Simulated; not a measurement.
**BeGe (triplet): B97M-V, PBE0 over a scan of the distance Ge1–Be2, cc-pVDZ**

How well do these functionals follow the top wave-function level for BeGe (triplet) over a scan of the distance Ge1–Be2?

Program: an electronic-structure code, Gaussian basis. Level of theory: cc-pVDZ, all electrons in the functionals. These are calculated values, not measurements.

The runs, in order: B97M-V, PBE0, at 1.741 Å; 1.994 Å; 2.168 Å; 2.420 Å; 2.607 Å; 2.935 Å; 3.504 Å; 4.095 Å; 4.790 Å; 5.722 Å; 7.443 Å.

22 further runs of the same task are left out: 4 for a known fault of the program, 15 that didn't finish, 3 set aside as unsound or not needed. Runs told in other sessions of the task aren't counted.

## (1) The geometry

The geometry derives from a PBE0/def2-TZVP stationary point (not a proven minimum). One bond is set to the value named and the two fragments are kept rigid. No spin-orbit coupling is included. The filled d shell of Ge may be among the frozen orbitals whatever the setting's name suggests.

2 atoms, charge 0, spin multiplicity 3.

Atoms are counted from 1 here; the program's logs count them from 0.


No dispersion term is added; B97M-V holds VV10 nonlocal correlation.

The geometry shown and the zero of energy belong to the point 2.168 Å. The yardstick, FCI, and other wave-function levels (R restricted, U unrestricted, valence and pair active spaces) come from earlier runs.

## (2) B97M-V, 1.741 Å

in.yaml

```yaml
crystal:
  periodic: [false, false, false]
  atoms:
    - {symbol: Ge, position_ang: [0.000000, 0.000000, 0.000000]}
    - {symbol: Be, position_ang: [0.000000, 0.000000, 1.741000]}
basis:
  gaussian: {orbitals: cc-pVDZ}
magnetization: {spin_polarized: true, initial_magnetization: 2}
hamiltonian: {xc: {name: B97M-V}}
```

On the command line:

```bash
$ dft run in.yaml --threads 1 --pin off --events-out ev --progress --plain --max-ram 2393MiB
```

Output (excerpt; [...] marks lines left out):

```text
Functional definition: B97M-V
  name "B97M-V"
  cite "Mardirossian & Head-Gordon, J. Chem. Phys. 142, 074111 (2015) doi:10.1063/1.4907719"
  cite "Becke, J. Chem. Phys. 107, 8554 (1997) doi:10.1063/1.475007"
  cite "Vydrov & Van Voorhis, J. Chem. Phys. 133, 244103 (2010) doi:10.1063/1.3521275"
  # Of w^i u^j: cxij and so on, Table III.
[...]
  gx(w, u) = cx00 + cx01*u + cx02*u^2 + (cx10 + cx11*u)*w
  gss(w, u) = css00 + css02*u^2 + css10*w + (css32*w^3 + css42*w^4)*u^2
  gos(w, u) = cos00 + cos01*u + cos03*u^3 + cos10*w + cos32*w^3*u^2
[...]
      + integral(e_c_pw_mod_opposite_spin*gos(b97_w_opposite, b97_u_opposite)) + vv10(b, c)
459 factors; integrals over basis functions are off by at most 1.0e-3 eV
[...]
mean field -56903.94345597 eV, -2091.1813511286 hartree, gradient 2.2e-5 eV, S^2 2.070804; 6 other end points of the search recorded, 0 dependent functions left out
reference -56903.94349501 eV, -2091.1813525633 hartree; 19, 17 occupied and 22, 24 virtual orbitals, 459 factors
Total energy: -56903.94349501 eV, -2091.1813525633 hartree
```

Run time: 17 s. Hardware: 1 thread of Arm Neoverse V1, shared host.

From the report: ⟨S²⟩ of the determinant 2.071 (pure triplet: 2.00).

## (3) B97M-V, 1.994 Å

Edit in.yaml of step 2 so:

```diff
@@ -4,3 +4,3 @@
     - {symbol: Ge, position_ang: [0.000000, 0.000000, 0.000000]}
-    - {symbol: Be, position_ang: [0.000000, 0.000000, 1.741000]}
+    - {symbol: Be, position_ang: [0.000000, 0.000000, 1.994000]}
 basis:
```

The command is unchanged.

Output (excerpt; [...] marks lines left out):

```text
Functional definition: B97M-V
  name "B97M-V"
  cite "Mardirossian & Head-Gordon, J. Chem. Phys. 142, 074111 (2015) doi:10.1063/1.4907719"
  cite "Becke, J. Chem. Phys. 107, 8554 (1997) doi:10.1063/1.475007"
  cite "Vydrov & Van Voorhis, J. Chem. Phys. 133, 244103 (2010) doi:10.1063/1.3521275"
  # Of w^i u^j: cxij and so on, Table III.
[...]
  gx(w, u) = cx00 + cx01*u + cx02*u^2 + (cx10 + cx11*u)*w
  gss(w, u) = css00 + css02*u^2 + css10*w + (css32*w^3 + css42*w^4)*u^2
  gos(w, u) = cos00 + cos01*u + cos03*u^3 + cos10*w + cos32*w^3*u^2
[...]
      + integral(e_c_pw_mod_opposite_spin*gos(b97_w_opposite, b97_u_opposite)) + vv10(b, c)
459 factors; integrals over basis functions are off by at most 1.1e-3 eV
[...]
mean field -56905.13125293 eV, -2091.2250018619 hartree, gradient 2.0e-5 eV, S^2 2.021189; 6 other end points of the search recorded, 0 dependent functions left out
reference -56905.13129181 eV, -2091.2250032906 hartree; 19, 17 occupied and 22, 24 virtual orbitals, 459 factors
Total energy: -56905.13129181 eV, -2091.2250032906 hartree
```

It took 14 s on 1 thread of Arm Neoverse V1, shared host.

From the report: ⟨S²⟩ of the determinant 2.021 (pure triplet: 2.00).

## (4) B97M-V, 2.168 Å

Edit in.yaml of step 3 so:

```diff
@@ -4,3 +4,3 @@
     - {symbol: Ge, position_ang: [0.000000, 0.000000, 0.000000]}
-    - {symbol: Be, position_ang: [0.000000, 0.000000, 1.994000]}
+    - {symbol: Be, position_ang: [0.000000, 0.000000, 2.167800]}
 basis:
```

The command is unchanged.

Output (excerpt; [...] marks lines left out):

```text
Functional definition: B97M-V
  name "B97M-V"
  cite "Mardirossian & Head-Gordon, J. Chem. Phys. 142, 074111 (2015) doi:10.1063/1.4907719"
  cite "Becke, J. Chem. Phys. 107, 8554 (1997) doi:10.1063/1.475007"
  cite "Vydrov & Van Voorhis, J. Chem. Phys. 133, 244103 (2010) doi:10.1063/1.3521275"
  # Of w^i u^j: cxij and so on, Table III.
[...]
  gx(w, u) = cx00 + cx01*u + cx02*u^2 + (cx10 + cx11*u)*w
  gss(w, u) = css00 + css02*u^2 + css10*w + (css32*w^3 + css42*w^4)*u^2
  gos(w, u) = cos00 + cos01*u + cos03*u^3 + cos10*w + cos32*w^3*u^2
[...]
      + integral(e_c_pw_mod_opposite_spin*gos(b97_w_opposite, b97_u_opposite)) + vv10(b, c)
459 factors; integrals over basis functions are off by at most 9.3e-4 eV
[...]
mean field -56905.28307955 eV, -2091.2305813874 hartree, gradient 8.3e-6 eV, S^2 2.047644; 6 other end points of the search recorded, 0 dependent functions left out
reference -56905.28311896 eV, -2091.2305828356 hartree; 19, 17 occupied and 22, 24 virtual orbitals, 459 factors
Total energy: -56905.28311896 eV, -2091.2305828356 hartree
```

It took 13 s on 1 thread of Arm Neoverse V1, shared host.

From the report: ⟨S²⟩ of the determinant 2.048 (pure triplet: 2.00).

## (5) B97M-V, 2.420 Å

Edit in.yaml of step 4 so:

```diff
@@ -4,3 +4,3 @@
     - {symbol: Ge, position_ang: [0.000000, 0.000000, 0.000000]}
-    - {symbol: Be, position_ang: [0.000000, 0.000000, 2.167800]}
+    - {symbol: Be, position_ang: [0.000000, 0.000000, 2.420000]}
 basis:
```

The command is unchanged.

Output (excerpt; [...] marks lines left out):

```text
Functional definition: B97M-V
  name "B97M-V"
  cite "Mardirossian & Head-Gordon, J. Chem. Phys. 142, 074111 (2015) doi:10.1063/1.4907719"
  cite "Becke, J. Chem. Phys. 107, 8554 (1997) doi:10.1063/1.475007"
  cite "Vydrov & Van Voorhis, J. Chem. Phys. 133, 244103 (2010) doi:10.1063/1.3521275"
  # Of w^i u^j: cxij and so on, Table III.
[...]
  gx(w, u) = cx00 + cx01*u + cx02*u^2 + (cx10 + cx11*u)*w
  gss(w, u) = css00 + css02*u^2 + css10*w + (css32*w^3 + css42*w^4)*u^2
  gos(w, u) = cos00 + cos01*u + cos03*u^3 + cos10*w + cos32*w^3*u^2
[...]
      + integral(e_c_pw_mod_opposite_spin*gos(b97_w_opposite, b97_u_opposite)) + vv10(b, c)
459 factors; integrals over basis functions are off by at most 7.9e-4 eV
[...]
mean field -56905.10962440 eV, -2091.2242070281 hartree, gradient 8.8e-6 eV, S^2 2.058585; 6 other end points of the search recorded, 0 dependent functions left out
reference -56905.10966461 eV, -2091.2242085058 hartree; 19, 17 occupied and 22, 24 virtual orbitals, 459 factors
Total energy: -56905.10966461 eV, -2091.2242085058 hartree
```

Wall time 14 s (1 thread of Arm Neoverse V1, shared host).

From the report: ⟨S²⟩ of the determinant 2.059 (pure triplet: 2.00).

From 2.168 Å: +4.0 kcal/mol.

## (6) B97M-V, 2.607 Å

Edit in.yaml of step 5 so:

```diff
@@ -4,3 +4,3 @@
     - {symbol: Ge, position_ang: [0.000000, 0.000000, 0.000000]}
-    - {symbol: Be, position_ang: [0.000000, 0.000000, 2.420000]}
+    - {symbol: Be, position_ang: [0.000000, 0.000000, 2.607000]}
 basis:
```

Launched as before.

Output (excerpt; [...] marks lines left out):

```text
Functional definition: B97M-V
  name "B97M-V"
  cite "Mardirossian & Head-Gordon, J. Chem. Phys. 142, 074111 (2015) doi:10.1063/1.4907719"
  cite "Becke, J. Chem. Phys. 107, 8554 (1997) doi:10.1063/1.475007"
  cite "Vydrov & Van Voorhis, J. Chem. Phys. 133, 244103 (2010) doi:10.1063/1.3521275"
  # Of w^i u^j: cxij and so on, Table III.
[...]
  gx(w, u) = cx00 + cx01*u + cx02*u^2 + (cx10 + cx11*u)*w
  gss(w, u) = css00 + css02*u^2 + css10*w + (css32*w^3 + css42*w^4)*u^2
  gos(w, u) = cos00 + cos01*u + cos03*u^3 + cos10*w + cos32*w^3*u^2
[...]
      + integral(e_c_pw_mod_opposite_spin*gos(b97_w_opposite, b97_u_opposite)) + vv10(b, c)
459 factors; integrals over basis functions are off by at most 1.1e-3 eV
[...]
mean field -56904.87776007 eV, -2091.2156861713 hartree, gradient 4.5e-6 eV, S^2 2.049521; 6 other end points of the search recorded, 0 dependent functions left out
reference -56904.87780087 eV, -2091.2156876704 hartree; 19, 17 occupied and 22, 24 virtual orbitals, 459 factors
Total energy: -56904.87780087 eV, -2091.2156876704 hartree
```

Run time: 15 s. Hardware: 1 thread of Arm Neoverse V1, shared host.

From the report: ⟨S²⟩ of the determinant 2.050 (pure triplet: 2.00).

From 2.168 Å: +9.3 kcal/mol.

## (7) B97M-V, 2.935 Å

Edit in.yaml of step 6 so:

```diff
@@ -4,3 +4,3 @@
     - {symbol: Ge, position_ang: [0.000000, 0.000000, 0.000000]}
-    - {symbol: Be, position_ang: [0.000000, 0.000000, 2.607000]}
+    - {symbol: Be, position_ang: [0.000000, 0.000000, 2.935000]}
 basis:
```

The command is unchanged.

Output (excerpt; [...] marks lines left out):

```text
Functional definition: B97M-V
  name "B97M-V"
  cite "Mardirossian & Head-Gordon, J. Chem. Phys. 142, 074111 (2015) doi:10.1063/1.4907719"
  cite "Becke, J. Chem. Phys. 107, 8554 (1997) doi:10.1063/1.475007"
  cite "Vydrov & Van Voorhis, J. Chem. Phys. 133, 244103 (2010) doi:10.1063/1.3521275"
  # Of w^i u^j: cxij and so on, Table III.
[...]
  gx(w, u) = cx00 + cx01*u + cx02*u^2 + (cx10 + cx11*u)*w
  gss(w, u) = css00 + css02*u^2 + css10*w + (css32*w^3 + css42*w^4)*u^2
  gos(w, u) = cos00 + cos01*u + cos03*u^3 + cos10*w + cos32*w^3*u^2
[...]
      + integral(e_c_pw_mod_opposite_spin*gos(b97_w_opposite, b97_u_opposite)) + vv10(b, c)
459 factors; integrals over basis functions are off by at most 1.2e-3 eV
[...]
mean field -56904.50010796 eV, -2091.2018077122 hartree, gradient 8.6e-6 eV, S^2 2.023098; 8 other end points of the search recorded, 0 dependent functions left out
reference -56904.50014976 eV, -2091.2018092480 hartree; 19, 17 occupied and 22, 24 virtual orbitals, 459 factors
Total energy: -56904.50014976 eV, -2091.2018092480 hartree
```

Wall time 29 s (1 thread of Arm Neoverse V1, shared host).

From the report: ⟨S²⟩ of the determinant 2.023 (pure triplet: 2.00).

From 2.168 Å: +18.1 kcal/mol.

## (8) B97M-V, 3.504 Å

Edit in.yaml of step 7 so:

```diff
@@ -4,3 +4,3 @@
     - {symbol: Ge, position_ang: [0.000000, 0.000000, 0.000000]}
-    - {symbol: Be, position_ang: [0.000000, 0.000000, 2.935000]}
+    - {symbol: Be, position_ang: [0.000000, 0.000000, 3.504000]}
 basis:
```

The command is unchanged.

Output (excerpt; [...] marks lines left out):

```text
Functional definition: B97M-V
  name "B97M-V"
  cite "Mardirossian & Head-Gordon, J. Chem. Phys. 142, 074111 (2015) doi:10.1063/1.4907719"
  cite "Becke, J. Chem. Phys. 107, 8554 (1997) doi:10.1063/1.475007"
  cite "Vydrov & Van Voorhis, J. Chem. Phys. 133, 244103 (2010) doi:10.1063/1.3521275"
  # Of w^i u^j: cxij and so on, Table III.
[...]
  gx(w, u) = cx00 + cx01*u + cx02*u^2 + (cx10 + cx11*u)*w
  gss(w, u) = css00 + css02*u^2 + css10*w + (css32*w^3 + css42*w^4)*u^2
  gos(w, u) = cos00 + cos01*u + cos03*u^3 + cos10*w + cos32*w^3*u^2
[...]
      + integral(e_c_pw_mod_opposite_spin*gos(b97_w_opposite, b97_u_opposite)) + vv10(b, c)
459 factors; integrals over basis functions are off by at most 9.3e-4 eV
[...]
mean field -56904.14386669 eV, -2091.1887160868 hartree, gradient 2.7e-6 eV, S^2 2.008590; 6 other end points of the search recorded, 0 dependent functions left out
reference -56904.14391046 eV, -2091.1887176954 hartree; 19, 17 occupied and 22, 24 virtual orbitals, 459 factors
Total energy: -56904.14391046 eV, -2091.1887176954 hartree
```

Run time: 20 s. Hardware: 1 thread of Arm Neoverse V1, shared host.

From the report: ⟨S²⟩ of the determinant 2.009 (pure triplet: 2.00).

From 2.168 Å: +26.3 kcal/mol.

## (9) B97M-V, 4.095 Å

Edit in.yaml of step 8 so:

```diff
@@ -4,3 +4,3 @@
     - {symbol: Ge, position_ang: [0.000000, 0.000000, 0.000000]}
-    - {symbol: Be, position_ang: [0.000000, 0.000000, 3.504000]}
+    - {symbol: Be, position_ang: [0.000000, 0.000000, 4.095000]}
 basis:
```

The command is unchanged.

Output (excerpt; [...] marks lines left out):

```text
Functional definition: B97M-V
  name "B97M-V"
  cite "Mardirossian & Head-Gordon, J. Chem. Phys. 142, 074111 (2015) doi:10.1063/1.4907719"
  cite "Becke, J. Chem. Phys. 107, 8554 (1997) doi:10.1063/1.475007"
  cite "Vydrov & Van Voorhis, J. Chem. Phys. 133, 244103 (2010) doi:10.1063/1.3521275"
  # Of w^i u^j: cxij and so on, Table III.
[...]
  gx(w, u) = cx00 + cx01*u + cx02*u^2 + (cx10 + cx11*u)*w
  gss(w, u) = css00 + css02*u^2 + css10*w + (css32*w^3 + css42*w^4)*u^2
  gos(w, u) = cos00 + cos01*u + cos03*u^3 + cos10*w + cos32*w^3*u^2
[...]
      + integral(e_c_pw_mod_opposite_spin*gos(b97_w_opposite, b97_u_opposite)) + vv10(b, c)
459 factors; integrals over basis functions are off by at most 2.8e-4 eV
[...]
mean field -56903.98441758 eV, -2091.1828564400 hartree, gradient 3.3e-6 eV, S^2 2.005086; 4 other end points of the search recorded, 0 dependent functions left out
reference -56903.98446363 eV, -2091.1828581324 hartree; 19, 17 occupied and 22, 24 virtual orbitals, 459 factors
Total energy: -56903.98446363 eV, -2091.1828581324 hartree
```

Run time: 16 s. Hardware: 1 thread of Arm Neoverse V1, shared host.

From the report: ⟨S²⟩ of the determinant 2.005 (pure triplet: 2.00).

From 2.168 Å: +29.9 kcal/mol.

## (10) B97M-V, 4.790 Å

Edit in.yaml of step 9 so:

```diff
@@ -4,3 +4,3 @@
     - {symbol: Ge, position_ang: [0.000000, 0.000000, 0.000000]}
-    - {symbol: Be, position_ang: [0.000000, 0.000000, 4.095000]}
+    - {symbol: Be, position_ang: [0.000000, 0.000000, 4.790000]}
 basis:
```

The command is unchanged.

Output (excerpt; [...] marks lines left out):

```text
Functional definition: B97M-V
  name "B97M-V"
  cite "Mardirossian & Head-Gordon, J. Chem. Phys. 142, 074111 (2015) doi:10.1063/1.4907719"
  cite "Becke, J. Chem. Phys. 107, 8554 (1997) doi:10.1063/1.475007"
  cite "Vydrov & Van Voorhis, J. Chem. Phys. 133, 244103 (2010) doi:10.1063/1.3521275"
  # Of w^i u^j: cxij and so on, Table III.
[...]
  gx(w, u) = cx00 + cx01*u + cx02*u^2 + (cx10 + cx11*u)*w
  gss(w, u) = css00 + css02*u^2 + css10*w + (css32*w^3 + css42*w^4)*u^2
  gos(w, u) = cos00 + cos01*u + cos03*u^3 + cos10*w + cos32*w^3*u^2
[...]
      + integral(e_c_pw_mod_opposite_spin*gos(b97_w_opposite, b97_u_opposite)) + vv10(b, c)
459 factors; integrals over basis functions are off by at most 2.3e-4 eV
[...]
mean field -56903.90788718 eV, -2091.1800439998 hartree, gradient 3.0e-6 eV, S^2 2.002667; 10 other end points of the search recorded, 0 dependent functions left out
reference -56903.90793602 eV, -2091.1800457948 hartree; 19, 17 occupied and 22, 24 virtual orbitals, 459 factors
Total energy: -56903.90793602 eV, -2091.1800457948 hartree
```

Wall time 45 s (1 thread of Arm Neoverse V1, shared host).

From the report: ⟨S²⟩ of the determinant 2.003 (pure triplet: 2.00).

From 2.168 Å: +31.7 kcal/mol.

## (11) B97M-V, 5.722 Å

Edit in.yaml of step 10 so:

```diff
@@ -4,3 +4,3 @@
     - {symbol: Ge, position_ang: [0.000000, 0.000000, 0.000000]}
-    - {symbol: Be, position_ang: [0.000000, 0.000000, 4.790000]}
+    - {symbol: Be, position_ang: [0.000000, 0.000000, 5.722000]}
 basis:
```

Same command.

Output (excerpt; [...] marks lines left out):

```text
Functional definition: B97M-V
  name "B97M-V"
  cite "Mardirossian & Head-Gordon, J. Chem. Phys. 142, 074111 (2015) doi:10.1063/1.4907719"
  cite "Becke, J. Chem. Phys. 107, 8554 (1997) doi:10.1063/1.475007"
  cite "Vydrov & Van Voorhis, J. Chem. Phys. 133, 244103 (2010) doi:10.1063/1.3521275"
  # Of w^i u^j: cxij and so on, Table III.
[...]
  gx(w, u) = cx00 + cx01*u + cx02*u^2 + (cx10 + cx11*u)*w
  gss(w, u) = css00 + css02*u^2 + css10*w + (css32*w^3 + css42*w^4)*u^2
  gos(w, u) = cos00 + cos01*u + cos03*u^3 + cos10*w + cos32*w^3*u^2
[...]
      + integral(e_c_pw_mod_opposite_spin*gos(b97_w_opposite, b97_u_opposite)) + vv10(b, c)
459 factors; integrals over basis functions are off by at most 3.2e-4 eV
[...]
mean field -56903.87805455 eV, -2091.1789476709 hartree, gradient 8.9e-6 eV, S^2 2.002403; 7 other end points of the search recorded, 0 dependent functions left out
reference -56903.87810672 eV, -2091.1789495882 hartree; 19, 17 occupied and 22, 24 virtual orbitals, 459 factors
Total energy: -56903.87810672 eV, -2091.1789495882 hartree
```

It took 22 s on 1 thread of Arm Neoverse V1, shared host.

From the report: ⟨S²⟩ of the determinant 2.002 (pure triplet: 2.00).

From 2.168 Å: +32.4 kcal/mol.

## (12) B97M-V, 7.443 Å

Edit in.yaml of step 11 so:

```diff
@@ -4,3 +4,3 @@
     - {symbol: Ge, position_ang: [0.000000, 0.000000, 0.000000]}
-    - {symbol: Be, position_ang: [0.000000, 0.000000, 5.722000]}
+    - {symbol: Be, position_ang: [0.000000, 0.000000, 7.443000]}
 basis:
```

The command is unchanged.

Output (excerpt; [...] marks lines left out):

```text
Functional definition: B97M-V
  name "B97M-V"
  cite "Mardirossian & Head-Gordon, J. Chem. Phys. 142, 074111 (2015) doi:10.1063/1.4907719"
  cite "Becke, J. Chem. Phys. 107, 8554 (1997) doi:10.1063/1.475007"
  cite "Vydrov & Van Voorhis, J. Chem. Phys. 133, 244103 (2010) doi:10.1063/1.3521275"
  # Of w^i u^j: cxij and so on, Table III.
[...]
  gx(w, u) = cx00 + cx01*u + cx02*u^2 + (cx10 + cx11*u)*w
  gss(w, u) = css00 + css02*u^2 + css10*w + (css32*w^3 + css42*w^4)*u^2
  gos(w, u) = cos00 + cos01*u + cos03*u^3 + cos10*w + cos32*w^3*u^2
[...]
      + integral(e_c_pw_mod_opposite_spin*gos(b97_w_opposite, b97_u_opposite)) + vv10(b, c)
459 factors; integrals over basis functions are off by at most 1.7e-4 eV
[...]
mean field -56903.86423098 eV, -2091.1784396641 hartree, gradient 1.0e-6 eV, S^2 2.002397; 6 other end points of the search recorded, 0 dependent functions left out
reference -56903.86428893 eV, -2091.1784417938 hartree; 19, 17 occupied and 22, 24 virtual orbitals, 459 factors
Total energy: -56903.86428893 eV, -2091.1784417938 hartree
```

Wall time 20 s (1 thread of Arm Neoverse V1, shared host).

From the report: ⟨S²⟩ of the determinant 2.002 (pure triplet: 2.00).

From 2.168 Å: +32.7 kcal/mol.

## (13) PBE0, 1.741 Å

in.yaml

```yaml
crystal:
  periodic: [false, false, false]
  atoms:
    - {symbol: Ge, position_ang: [0.000000, 0.000000, 0.000000]}
    - {symbol: Be, position_ang: [0.000000, 0.000000, 1.741000]}
basis:
  gaussian: {orbitals: cc-pVDZ}
magnetization: {spin_polarized: true, initial_magnetization: 2}
hamiltonian: {xc: {name: PBE0}}
output: {forces: true, orbitals: {seedname: orbitals}}
```

Same command.

Output (excerpt; [...] marks lines left out):

```text
Functional definition: PBE0
  name "PBE0"
  cite "Adamo & Barone, J. Chem. Phys. 110, 6158 (1999) doi:10.1063/1.478522"
  cite "Perdew, Burke & Ernzerhof, Phys. Rev. Lett. 77, 3865 (1996) doi:10.1103/PhysRevLett.77.3865"
  parent pbe
[...]
459 factors; integrals over basis functions are off by at most 1.0e-3 eV
[...]
mean field -56906.29712268 eV, -2091.2678467850 hartree, gradient 1.9e-6 eV, S^2 2.092232; 3 other end points of the search recorded, 0 dependent functions left out
[...]
reference -56906.29714365 eV, -2091.2678475556 hartree; 19, 17 occupied and 22, 24 virtual orbitals, 459 factors
Total energy: -56906.29714365 eV, -2091.2678475556 hartree
Atom 0 at     0.000000     0.000000     0.000000 Å, force     0.000000    -0.000000    -8.489491 eV/Å
Atom 1 at     0.000000     0.000000     1.741000 Å, force    -0.000000     0.000000     8.489491 eV/Å
Dipole moment:     0.000000    -0.000000     0.322968 e Å
```

It took 4.5 s on 1 thread of Arm Neoverse V1, shared host.

From the report: ⟨S²⟩ of the determinant 2.092 (pure triplet: 2.00).

## (14) PBE0, 1.994 Å

in.yaml

```yaml
crystal:
  periodic: [false, false, false]
  atoms:
    - {symbol: Ge, position_ang: [0.000000, 0.000000, 0.000000]}
    - {symbol: Be, position_ang: [0.000000, 0.000000, 1.994000]}
basis:
  gaussian: {orbitals: cc-pVDZ}
magnetization: {spin_polarized: true, initial_magnetization: 2}
hamiltonian: {xc: {name: PBE0}}
output: {orbitals: {seedname: orbitals}}
```

Launched as before.

Output (excerpt; [...] marks lines left out):

```text
Functional definition: PBE0
  name "PBE0"
  cite "Adamo & Barone, J. Chem. Phys. 110, 6158 (1999) doi:10.1063/1.478522"
  cite "Perdew, Burke & Ernzerhof, Phys. Rev. Lett. 77, 3865 (1996) doi:10.1103/PhysRevLett.77.3865"
  parent pbe
[...]
459 factors; integrals over basis functions are off by at most 1.1e-3 eV
[...]
mean field -56907.50752581 eV, -2091.3123282795 hartree, gradient 1.8e-5 eV, S^2 2.141896; 3 other end points of the search recorded, 0 dependent functions left out
reference -56907.50754706 eV, -2091.3123290605 hartree; 19, 17 occupied and 22, 24 virtual orbitals, 459 factors
Total energy: -56907.50754706 eV, -2091.3123290605 hartree
```

Wall time 3 s (1 thread of Arm Neoverse V1, shared host).

From the report: ⟨S²⟩ of the determinant 2.142 (pure triplet: 2.00).

## (15) PBE0, 2.168 Å

Edit in.yaml of step 14 so:

```diff
@@ -4,3 +4,3 @@
     - {symbol: Ge, position_ang: [0.000000, 0.000000, 0.000000]}
-    - {symbol: Be, position_ang: [0.000000, 0.000000, 1.994000]}
+    - {symbol: Be, position_ang: [0.000000, 0.000000, 2.167800]}
 basis:
```

Same command.

Output (excerpt; [...] marks lines left out):

```text
Functional definition: PBE0
  name "PBE0"
  cite "Adamo & Barone, J. Chem. Phys. 110, 6158 (1999) doi:10.1063/1.478522"
  cite "Perdew, Burke & Ernzerhof, Phys. Rev. Lett. 77, 3865 (1996) doi:10.1103/PhysRevLett.77.3865"
  parent pbe
[...]
459 factors; integrals over basis functions are off by at most 9.3e-4 eV
[...]
mean field -56907.66485565 eV, -2091.3181100443 hartree, gradient 1.9e-5 eV, S^2 2.175388; 3 other end points of the search recorded, 0 dependent functions left out
reference -56907.66487713 eV, -2091.3181108338 hartree; 19, 17 occupied and 22, 24 virtual orbitals, 459 factors
Total energy: -56907.66487713 eV, -2091.3181108338 hartree
```

Wall time 2.9 s (1 thread of Arm Neoverse V1, shared host).

From the report: ⟨S²⟩ of the determinant 2.175 (pure triplet: 2.00).

(Continued in part 2 of 2.)
